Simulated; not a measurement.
# C₅H₅NO₂: a spread of methods and bases

How do the results and run time of C₅H₅NO₂ respond when the settings are drawn wide?

Computed with an electronic-structure code, Gaussian basis. Level: the settings change from run to run.

## (1) The geometry

The structure was relaxed beforehand with PBE0-D4 in a triple-zeta def2 set.

SMILES `CN1C(=O)C=CC1=O`, 13 atoms, charge 0, spin multiplicity 1.

Atoms are counted from 1 here; the program's logs count them from 0.

Bond lengths: C1–N2 1.438 Å, C1–H9 1.092 Å, C1–H10 1.089 Å, C1–H11 1.089 Å, N2–C3 1.385 Å, N2–C7 1.385 Å, C3–O4 1.203 Å, C3–C5 1.495 Å, C5–C6 1.327 Å, C5–H12 1.080 Å, C6–C7 1.495 Å, C6–H13 1.080 Å, C7–O8 1.203 Å. Angles: N2–C1–H9 111.3°, N2–C1–H10 108.7°, N2–C1–H11 108.7°, H9–C1–H10 108.9°, H9–C1–H11 108.9°, H10–C1–H11 110.3°, C1–N2–C3 124.7°, C1–N2–C7 124.7°, C3–N2–C7 110.7°, N2–C3–O4 125.7°, N2–C3–C5 106.1°, O4–C3–C5 128.1°, C3–C5–C6 108.5°, C3–C5–H12 121.9°, C6–C5–H12 129.5°, C5–C6–C7 108.5°, C5–C6–H13 129.5°, C7–C6–H13 121.9° and more.

## (2) B97M-V/aug-cc-pVDZ

This run has charge +1, multiplicity 2, atoms shaken by 0.15 Å, high accuracy.

in.yaml reads:

```yaml
crystal:
  periodic: [false, false, false]
  atoms:
    - {symbol: C, position_ang: [-0.750992, -1.610043, -0.764449]}
    - {symbol: N, position_ang: [-0.008099, -0.684513, 0.078520]}
    - {symbol: C, position_ang: [-0.079581, 0.774630, -1.015436]}
    - {symbol: O, position_ang: [-0.425232, 0.981846, -2.057564]}
    - {symbol: C, position_ang: [0.607599, 2.160866, 0.310975]}
    - {symbol: C, position_ang: [0.805187, 1.178422, 1.509247]}
    - {symbol: C, position_ang: [0.174472, -0.266020, 1.032784]}
    - {symbol: O, position_ang: [0.542865, -0.899441, 2.148051]}
    - {symbol: H, position_ang: [-1.626675, -1.919865, -0.650382]}
    - {symbol: H, position_ang: [-0.243086, -2.370577, -0.050298]}
    - {symbol: H, position_ang: [-0.389679, -1.747619, -1.852916]}
    - {symbol: H, position_ang: [0.530786, 2.885555, -0.113561]}
    - {symbol: H, position_ang: [0.834367, 1.662260, 2.251461]}
basis:
  gaussian: {orbitals: aug-cc-pVDZ}
total_charge: 1
magnetization: {spin_polarized: true, initial_magnetization: 1}
hamiltonian: {xc: {name: B97M-V}}
accuracy: high
```

Launch:

```sh
$ dft run in.yaml --threads 2 --pin off --events-out ev --progress --plain --max-ram 32768MiB --backend cpu
```

Standard output:

```text
Functional definition: B97M-V
  name "B97M-V"
  cite "Mardirossian & Head-Gordon, J. Chem. Phys. 142, 074111 (2015) doi:10.1063/1.4907719"
  cite "Becke, J. Chem. Phys. 107, 8554 (1997) doi:10.1063/1.475007"
  cite "Vydrov & Van Voorhis, J. Chem. Phys. 133, 244103 (2010) doi:10.1063/1.3521275"
  # Of w^i u^j: cxij and so on, Table III.
  parameter cx00 = 1.000
  parameter cx01 = 1.308
  parameter cx02 = 1.901
  parameter cx10 = 0.416
  parameter cx11 = 3.070
  parameter css00 = 1.000
  parameter css02 = -1.855
  parameter css10 = -5.668
  parameter css32 = -20.497
  parameter css42 = -20.364
  parameter cos00 = 1.000
  parameter cos01 = 1.573
  parameter cos03 = -6.298
  parameter cos10 = 2.535
  parameter cos32 = -6.427
  parameter b = 6.0
  parameter c = 0.01
  gx(w, u) = cx00 + cx01*u + cx02*u^2 + (cx10 + cx11*u)*w
  gss(w, u) = css00 + css02*u^2 + css10*w + (css32*w^3 + css42*w^4)*u^2
  gos(w, u) = cos00 + cos01*u + cos03*u^3 + cos10*w + cos32*w^3*u^2
  exchange = spin_sum(e_x_unif_s*gx(b97_w, b97_u_x))
  correlation = spin_sum(e_c_pw_mod_same_spin*gss(b97_w, b97_u_same))
      + integral(e_c_pw_mod_opposite_spin*gos(b97_w_opposite, b97_u_opposite)) + vv10(b, c)
4463 factors; integrals over basis functions are off by at most 3.4e-9 eV
mean field evaluation 1: about -10807.3126 eV, gradient 6.5e1 eV
mean field evaluation 2: about -10593.5115 eV, gradient 1.8e2 eV
mean field evaluation 4: about -10804.4525 eV, gradient 6.8e1 eV
mean field evaluation 8: about -10827.5697 eV, gradient 5.2e0 eV
mean field evaluation 16: about -10827.6998 eV, gradient 3.8e-2 eV
mean field evaluation 32: about -10827.7001 eV, gradient 8.5e-4 eV
mean field evaluation 64: about -10827.7001 eV, gradient 5.1e-7 eV
mean field evaluation 96: about -10826.9150 eV, gradient 1.2e1 eV
mean field -10827.70008855 eV, -397.9106389755 hartree, gradient 7.6e-8 eV, S^2 0.780497; 6 other end points of the search recorded, 0 dependent functions left out
reference -10827.70010621 eV, -397.9106396246 hartree; 29, 28 occupied and 200, 201 virtual orbitals, 4463 factors
Total energy: -10827.70010621 eV, -397.9106396246 hartree
```

Run time: 5.4 min. Hardware: 2 threads of AMD EPYC 7R13, shared host; peak memory 2.7 GiB.

⟨S²⟩ 0.780.

## (3) PBEsol/ANO-RCC-VTZP

Options: atoms shaken by 0.15 Å, finite nuclei.

in.yaml reads:

```yaml
crystal:
  periodic: [false, false, false]
  atoms:
    - {symbol: C, position_ang: [-0.445915, -1.591951, -0.863339]}
    - {symbol: N, position_ang: [0.147132, -0.247970, -0.150072]}
    - {symbol: C, position_ang: [-0.029669, 0.840646, -0.774299]}
    - {symbol: O, position_ang: [-0.315538, 0.909002, -1.930350]}
    - {symbol: C, position_ang: [0.424985, 1.796369, 0.063706]}
    - {symbol: C, position_ang: [0.432132, 1.205357, 1.248297]}
    - {symbol: C, position_ang: [0.251227, -0.152278, 0.998462]}
    - {symbol: O, position_ang: [0.260776, -1.292883, 1.749311]}
    - {symbol: H, position_ang: [-1.322832, -2.095798, -0.504701]}
    - {symbol: H, position_ang: [0.094377, -2.510058, -0.363727]}
    - {symbol: H, position_ang: [-0.173511, -1.395492, -1.992016]}
    - {symbol: H, position_ang: [0.495713, 2.880865, -0.328777]}
    - {symbol: H, position_ang: [0.576712, 1.864983, 2.224267]}
basis:
  gaussian: {orbitals: ANO-RCC-VTZP, nuclear_model: gaussian}
hamiltonian: {xc: {name: PBEsol}}
output: {forces: true}
```

Launch:

```sh
$ dft run in.yaml --threads 2 --pin off --events-out ev --progress --plain --max-ram 32768MiB --backend cuda --devices 0, --max-vram 18GiB
```

Standard output:

```text
Functional definition: PBEsol
  name "PBEsol"
  cite "Perdew et al., Phys. Rev. Lett. 100, 136406 (2008) doi:10.1103/PhysRevLett.100.136406"
  cite "Perdew, Burke & Ernzerhof, Phys. Rev. Lett. 77, 3865 (1996) doi:10.1103/PhysRevLett.77.3865"
  parent pbesol
  exchange = pbesol_x
  correlation = pbesol_c
1983 factors; their error is unknown
mean field evaluation 1: about -10788.7025 eV, gradient 8.1e1 eV
mean field evaluation 2: about -10770.5904 eV, gradient 1.2e2 eV
mean field evaluation 4: about -10800.7330 eV, gradient 2.6e1 eV
mean field evaluation 8: about -10802.1581 eV, gradient 4.3e-1 eV
mean field evaluation 16: about -10802.0845 eV, gradient 4.3e-3 eV
mean field -10802.08450681 eV, -396.9692837096 hartree, gradient 1.3e-5 eV, S^2 0.000000; 0 other end points of the search recorded, 0 dependent functions left out
the calculation of the forces begins
reference -10802.08457623 eV, -396.9692862606 hartree; 29, 29 occupied and 281, 281 virtual orbitals, 1983 factors
Total energy: -10802.08457623 eV, -396.9692862606 hartree
Relativity: scalar
Atom 0 at    -0.445915    -1.591951    -0.863339 Å, force     4.409936    -0.047819     0.017646 eV/Å
Atom 1 at     0.147132    -0.247970    -0.150072 Å, force    -4.605072   -11.835053   -14.065702 eV/Å
Atom 2 at    -0.029669     0.840646    -0.774299 Å, force     0.648584     1.994613    -5.403830 eV/Å
Atom 3 at    -0.315538     0.909002    -1.930350 Å, force    -1.368049     0.705388    -3.205310 eV/Å
Atom 4 at     0.424985     1.796369     0.063706 Å, force     0.216529     6.679803     1.175451 eV/Å
Atom 5 at     0.432132     1.205357     1.248297 Å, force     1.514805     5.891891     5.318833 eV/Å
Atom 6 at     0.251227    -0.152278     0.998462 Å, force     1.711443    -7.250217    17.305394 eV/Å
Atom 7 at     0.260776    -1.292883     1.749311 Å, force    -0.094180     4.970259    -1.565585 eV/Å
Atom 8 at    -1.322832    -2.095798    -0.504701 Å, force    -2.069241     1.415911    -0.060988 eV/Å
Atom 9 at     0.094377    -2.510058    -0.363727 Å, force     0.760360     1.785050    -1.158156 eV/Å
Atom 10 at    -0.173511    -1.395492    -1.992016 Å, force    -1.056990    -0.716769     2.140634 eV/Å
Atom 11 at     0.495713     2.880865    -0.328777 Å, force     0.055257    -1.555218     1.138534 eV/Å
Atom 12 at     0.576712     1.864983     2.224267 Å, force    -0.123381    -2.037838    -1.636922 eV/Å
Dipole moment:     0.009424     0.331124    -0.074795 e Å
```

It took 10 s on 1 × H100 (card shared with other runs) with 2 threads of AMD EPYC 7R13, shared host; peak host memory 1.1 GiB.

Largest force 18.950 eV/Å, dipole 1.63 D.

## (4) CAM-B3LYP/cc-pVDZ

This run has atoms shaken by 0.15 Å, D4 dispersion, the search for lower states set to full.

in.yaml reads:

```yaml
crystal:
  periodic: [false, false, false]
  atoms:
    - {symbol: C, position_ang: [-0.765819, -1.495257, -0.871296]}
    - {symbol: N, position_ang: [0.001591, -0.532372, -0.310340]}
    - {symbol: C, position_ang: [-0.232610, 0.520735, -0.584220]}
    - {symbol: O, position_ang: [-0.564181, 0.764095, -2.073387]}
    - {symbol: C, position_ang: [0.557840, 1.773880, 0.295444]}
    - {symbol: C, position_ang: [0.776913, 1.227428, 1.354986]}
    - {symbol: C, position_ang: [0.447101, -0.303891, 0.984097]}
    - {symbol: O, position_ang: [0.080127, -0.999290, 1.883492]}
    - {symbol: H, position_ang: [-1.658829, -1.831339, -0.514929]}
    - {symbol: H, position_ang: [-0.144061, -2.298569, -0.233926]}
    - {symbol: H, position_ang: [-0.106605, -1.416860, -1.730655]}
    - {symbol: H, position_ang: [0.698290, 2.976956, -0.099042]}
    - {symbol: H, position_ang: [1.069188, 1.893099, 2.364502]}
basis:
  gaussian: {orbitals: cc-pVDZ}
hamiltonian: {xc: {name: CAM-B3LYP}, dispersion: d4}
scf: {lower_state_search: full}
output: {forces: true}
```

Launch:

```sh
$ dft run in.yaml --threads 2 --pin off --events-out ev --progress --plain --max-ram 32768MiB --backend cpu
```

Standard output:

```text
Functional definition: CAM-B3LYP
  name "CAM-B3LYP"
  cite "Yanai, Tew & Handy, Chem. Phys. Lett. 393, 51 (2004) doi:10.1016/j.cplett.2004.06.011"
  cite "Iikura, Tsuneda, Yanai & Hirao, J. Chem. Phys. 115, 3540 (2001) doi:10.1063/1.1383587"
  cite "Becke, Phys. Rev. A 38, 3098 (1988) doi:10.1103/PhysRevA.38.3098"
  cite "Lee, Yang & Parr, Phys. Rev. B 37, 785 (1988) doi:10.1103/PhysRevB.37.785"
  cite "Vosko, Wilk & Nusair, Can. J. Phys. 58, 1200 (1980) doi:10.1139/p80-159"
  parameter alpha = 0.19
  parameter beta = 0.46
  parameter omega = 0.33/bohr
  parameter ac = 0.81
  # Exact exchange under (alpha + beta erf(omega r))/r, Becke's under what is left of 1/r.
  exchange = (1 - alpha - beta)*b88_x + beta*b88_x_sr(omega) + alpha*exact_x + beta*exact_x_lr(omega)
  correlation = (1 - ac)*vwn5_c + ac*lyp_c
1265 factors; integrals over basis functions are off by at most 1.4e-3 eV
425 factors; integrals over basis functions are off by at most 7.8e-6 eV
mean field evaluation 1: about -10824.0528 eV, gradient 7.1e1 eV
mean field evaluation 2: about -10824.4072 eV, gradient 7.1e1 eV
mean field evaluation 4: about -10832.1403 eV, gradient 3.3e1 eV
mean field evaluation 8: about -10834.5122 eV, gradient 1.2e0 eV
mean field evaluation 16: about -10834.5276 eV, gradient 2.3e-3 eV
mean field -10834.52760283 eV, -398.1615454974 hartree, gradient 1.9e-5 eV, S^2 0.000000; 0 other end points of the search recorded, 0 dependent functions left out
the calculation of the forces begins
reference -10834.52771635 eV, -398.1615496692 hartree; 29, 29 occupied and 108, 108 virtual orbitals, 1265 factors
Total energy: -10834.80049624 eV, -398.1715741454 hartree
Atom 0 at    -0.765819    -1.495257    -0.871296 Å, force     7.080921    -6.561381     0.763441 eV/Å
Atom 1 at     0.001591    -0.532372    -0.310340 Å, force     4.092372   -11.359308     9.722131 eV/Å
Atom 2 at    -0.232610     0.520735    -0.584220 Å, force    -2.365223    26.819354   -18.274201 eV/Å
Atom 3 at    -0.564181     0.764095    -2.073387 Å, force     0.544601    -0.423218     7.911539 eV/Å
Atom 4 at     0.557840     1.773880     0.295444 Å, force    -3.658053     5.545070   -11.364740 eV/Å
Atom 5 at     0.776913     1.227428     1.354986 Å, force     2.886495    -3.583791     8.450555 eV/Å
Atom 6 at     0.447101    -0.303891     0.984097 Å, force    -0.667367    -0.194552     7.829407 eV/Å
Atom 7 at     0.080127    -0.999290     1.883492 Å, force     0.638009    -1.834817     0.331240 eV/Å
Atom 8 at    -1.658829    -1.831339    -0.514929 Å, force    -3.672858     0.451106     0.080053 eV/Å
Atom 9 at    -0.144061    -2.298569    -0.233926 Å, force    -1.320605    -0.452456    -1.648055 eV/Å
Atom 10 at    -0.106605    -1.416860    -1.730655 Å, force    -2.293560    -1.566754    -2.494734 eV/Å
Atom 11 at     0.698290     2.976956    -0.099042 Å, force    -0.885310    -3.886192     1.067196 eV/Å
Atom 12 at     1.069188     1.893099     2.364502 Å, force    -0.379421    -2.953061    -2.373833 eV/Å
Dipole moment:     0.310557    -0.059845     0.598871 e Å
```

Run time: 6 s. Hardware: 2 threads of AMD EPYC 7R13, shared host; peak memory 0.4 GiB.

Largest force 32.539 eV/Å, dipole 3.25 D.

## (5) BHLYP/aug-cc-pVDZ

This run has multiplicity 3, restricted open-shell orbitals.

in.yaml reads:

```yaml
crystal:
  periodic: [false, false, false]
  atoms:
    - {symbol: C, position_ang: [-0.515131, -1.661068, -0.764795]}
    - {symbol: N, position_ang: [-0.123919, -0.404507, -0.184401]}
    - {symbol: C, position_ang: [-0.083097, 0.799733, -0.867168]}
    - {symbol: O, position_ang: [-0.357985, 0.959501, -2.027088]}
    - {symbol: C, position_ang: [0.371480, 1.823274, 0.123382]}
    - {symbol: C, position_ang: [0.572203, 1.222143, 1.289568]}
    - {symbol: C, position_ang: [0.261557, -0.232143, 1.134595]}
    - {symbol: O, position_ang: [0.329442, -1.098735, 1.965806]}
    - {symbol: H, position_ang: [-1.590399, -1.826861, -0.666427]}
    - {symbol: H, position_ang: [0.013746, -2.462895, -0.251343]}
    - {symbol: H, position_ang: [-0.254760, -1.653836, -1.822356]}
    - {symbol: H, position_ang: [0.494265, 2.862292, -0.144894]}
    - {symbol: H, position_ang: [0.902999, 1.638202, 2.229822]}
basis:
  gaussian: {orbitals: aug-cc-pVDZ}
magnetization: {spin_polarized: false, initial_magnetization: 2}
hamiltonian: {xc: {name: BHLYP}}
output: {forces: true}
```

The command is unchanged.

Standard output:

```text
Functional definition: BHLYP
  name "BHLYP"
  cite "Becke, J. Chem. Phys. 98, 1372 (1993) doi:10.1063/1.464304"
  cite "Becke, Phys. Rev. A 38, 3098 (1988) doi:10.1103/PhysRevA.38.3098"
  cite "Lee, Yang & Parr, Phys. Rev. B 37, 785 (1988) doi:10.1103/PhysRevB.37.785"
  parameter a = 0.5
  exchange = (1 - a)*b88_x + a*exact_x
  correlation = lyp_c
2283 factors; integrals over basis functions are off by at most 5.5e-4 eV
mean field evaluation 1: about -10834.0735 eV, gradient 6.1e1 eV
mean field evaluation 2: about -10834.1080 eV, gradient 6.0e1 eV
mean field evaluation 4: about -10839.6759 eV, gradient 3.2e1 eV
mean field evaluation 8: about -10841.9765 eV, gradient 1.6e0 eV
mean field evaluation 16: about -10842.0360 eV, gradient 2.7e0 eV
mean field evaluation 32: about -10841.9539 eV, gradient 1.4e0 eV
mean field -10842.24116948 eV, -398.4450138432 hartree, gradient 2.7e-5 eV, S^2 2.000000; 6 other end points of the search recorded, 0 dependent functions left out
the calculation of the forces begins
reference -10842.24141114 eV, -398.4450227244 hartree; 30, 28 occupied and 199, 201 virtual orbitals, 2283 factors
Total energy: -10842.24141114 eV, -398.4450227244 hartree
Atom 0 at    -0.515131    -1.661068    -0.764795 Å, force     0.125166    -0.176261    -0.111678 eV/Å
Atom 1 at    -0.123919    -0.404507    -0.184401 Å, force     0.129816     0.607587     0.290721 eV/Å
Atom 2 at    -0.083097     0.799733    -0.867168 Å, force     0.419884     1.501475     0.419693 eV/Å
Atom 3 at    -0.357985     0.959501    -2.027088 Å, force    -0.201915    -0.056117    -0.646850 eV/Å
Atom 4 at     0.371480     1.823274     0.123382 Å, force    -1.765535     2.754832    -8.472201 eV/Å
Atom 5 at     0.572203     1.222143     1.289568 Å, force     0.944794    -5.360186     7.270465 eV/Å
Atom 6 at     0.261557    -0.232143     1.134595 Å, force     0.494303     1.277070     0.855286 eV/Å
Atom 7 at     0.329442    -1.098735     1.965806 Å, force    -0.028235    -0.575549     0.360836 eV/Å
Atom 8 at    -1.590399    -1.826861    -0.666427 Å, force     0.035874     0.075926     0.032774 eV/Å
Atom 9 at     0.013746    -2.462895    -0.251343 Å, force    -0.049068     0.086543     0.036461 eV/Å
Atom 10 at    -0.254760    -1.653836    -1.822356 Å, force    -0.044755     0.073626     0.061842 eV/Å
Atom 11 at     0.494265     2.862292    -0.144894 Å, force    -0.028215    -0.110088    -0.037799 eV/Å
Atom 12 at     0.902999     1.638202     2.229822 Å, force    -0.032112    -0.098858    -0.059552 eV/Å
Dipole moment:     0.096950     0.323172     0.149925 e Å
```

It took 1.7 min on 2 threads of AMD EPYC 7R13, shared host; peak memory 1.3 GiB.

Largest force 9.082 eV/Å, dipole 1.77 D.

## (6) CAM-B3LYP/def2-TZVPP

Options: charge +1, multiplicity 2, restricted open-shell orbitals, D3(BJ) dispersion, high accuracy.

Edit in.yaml of step 5 so:

```diff
@@ -17,5 +17,6 @@
 basis:
-  gaussian: {orbitals: aug-cc-pVDZ}
-magnetization: {spin_polarized: false, initial_magnetization: 2}
-hamiltonian: {xc: {name: BHLYP}}
-output: {forces: true}
+  gaussian: {orbitals: def2-TZVPP}
+total_charge: 1
+magnetization: {spin_polarized: false, initial_magnetization: 1}
+hamiltonian: {xc: {name: CAM-B3LYP}, dispersion: d3bj}
+accuracy: high
```

Launch:

```sh
$ dft run in.yaml --threads 2 --pin off --events-out ev --progress --plain --max-ram 32768MiB --backend cuda --devices 0, --max-vram 18GiB
```

Standard output:

```text
Functional definition: CAM-B3LYP
  name "CAM-B3LYP"
  cite "Yanai, Tew & Handy, Chem. Phys. Lett. 393, 51 (2004) doi:10.1016/j.cplett.2004.06.011"
  cite "Iikura, Tsuneda, Yanai & Hirao, J. Chem. Phys. 115, 3540 (2001) doi:10.1063/1.1383587"
  cite "Becke, Phys. Rev. A 38, 3098 (1988) doi:10.1103/PhysRevA.38.3098"
  cite "Lee, Yang & Parr, Phys. Rev. B 37, 785 (1988) doi:10.1103/PhysRevB.37.785"
  cite "Vosko, Wilk & Nusair, Can. J. Phys. 58, 1200 (1980) doi:10.1139/p80-159"
  parameter alpha = 0.19
  parameter beta = 0.46
  parameter omega = 0.33/bohr
  parameter ac = 0.81
  # Exact exchange under (alpha + beta erf(omega r))/r, Becke's under what is left of 1/r.
  exchange = (1 - alpha - beta)*b88_x + beta*b88_x_sr(omega) + alpha*exact_x + beta*exact_x_lr(omega)
  correlation = (1 - ac)*vwn5_c + ac*lyp_c
5684 factors; integrals over basis functions are off by at most 4.6e-8 eV
642 factors; integrals over basis functions are off by at most 2.2e-9 eV
mean field evaluation 1: about -10828.7773 eV, gradient 7.9e1 eV
mean field evaluation 2: about -10828.8631 eV, gradient 7.8e1 eV
mean field evaluation 4: about -10835.8300 eV, gradient 4.4e1 eV
mean field evaluation 8: about -10839.7026 eV, gradient 2.5e0 eV
mean field evaluation 16: about -10839.7368 eV, gradient 1.4e-2 eV
mean field evaluation 32: about -10839.7368 eV, gradient 1.3e-5 eV
mean field evaluation 64: about -10839.6918 eV, gradient 4.4e0 eV
mean field -10839.73684376 eV, -398.3529815708 hartree, gradient 5.7e-8 eV, S^2 0.750000; 8 other end points of the search recorded, 0 dependent functions left out
reference -10839.73686588 eV, -398.3529823835 hartree; 29, 28 occupied and 289, 290 virtual orbitals, 5684 factors
Total energy: -10839.98825133 eV, -398.3622206286 hartree
```

It took 52 s on 1 × H100 (card shared with other runs) with 2 threads of AMD EPYC 7R13, shared host; peak host memory 1.4 GiB.

(Continued in part 2 of 2.)
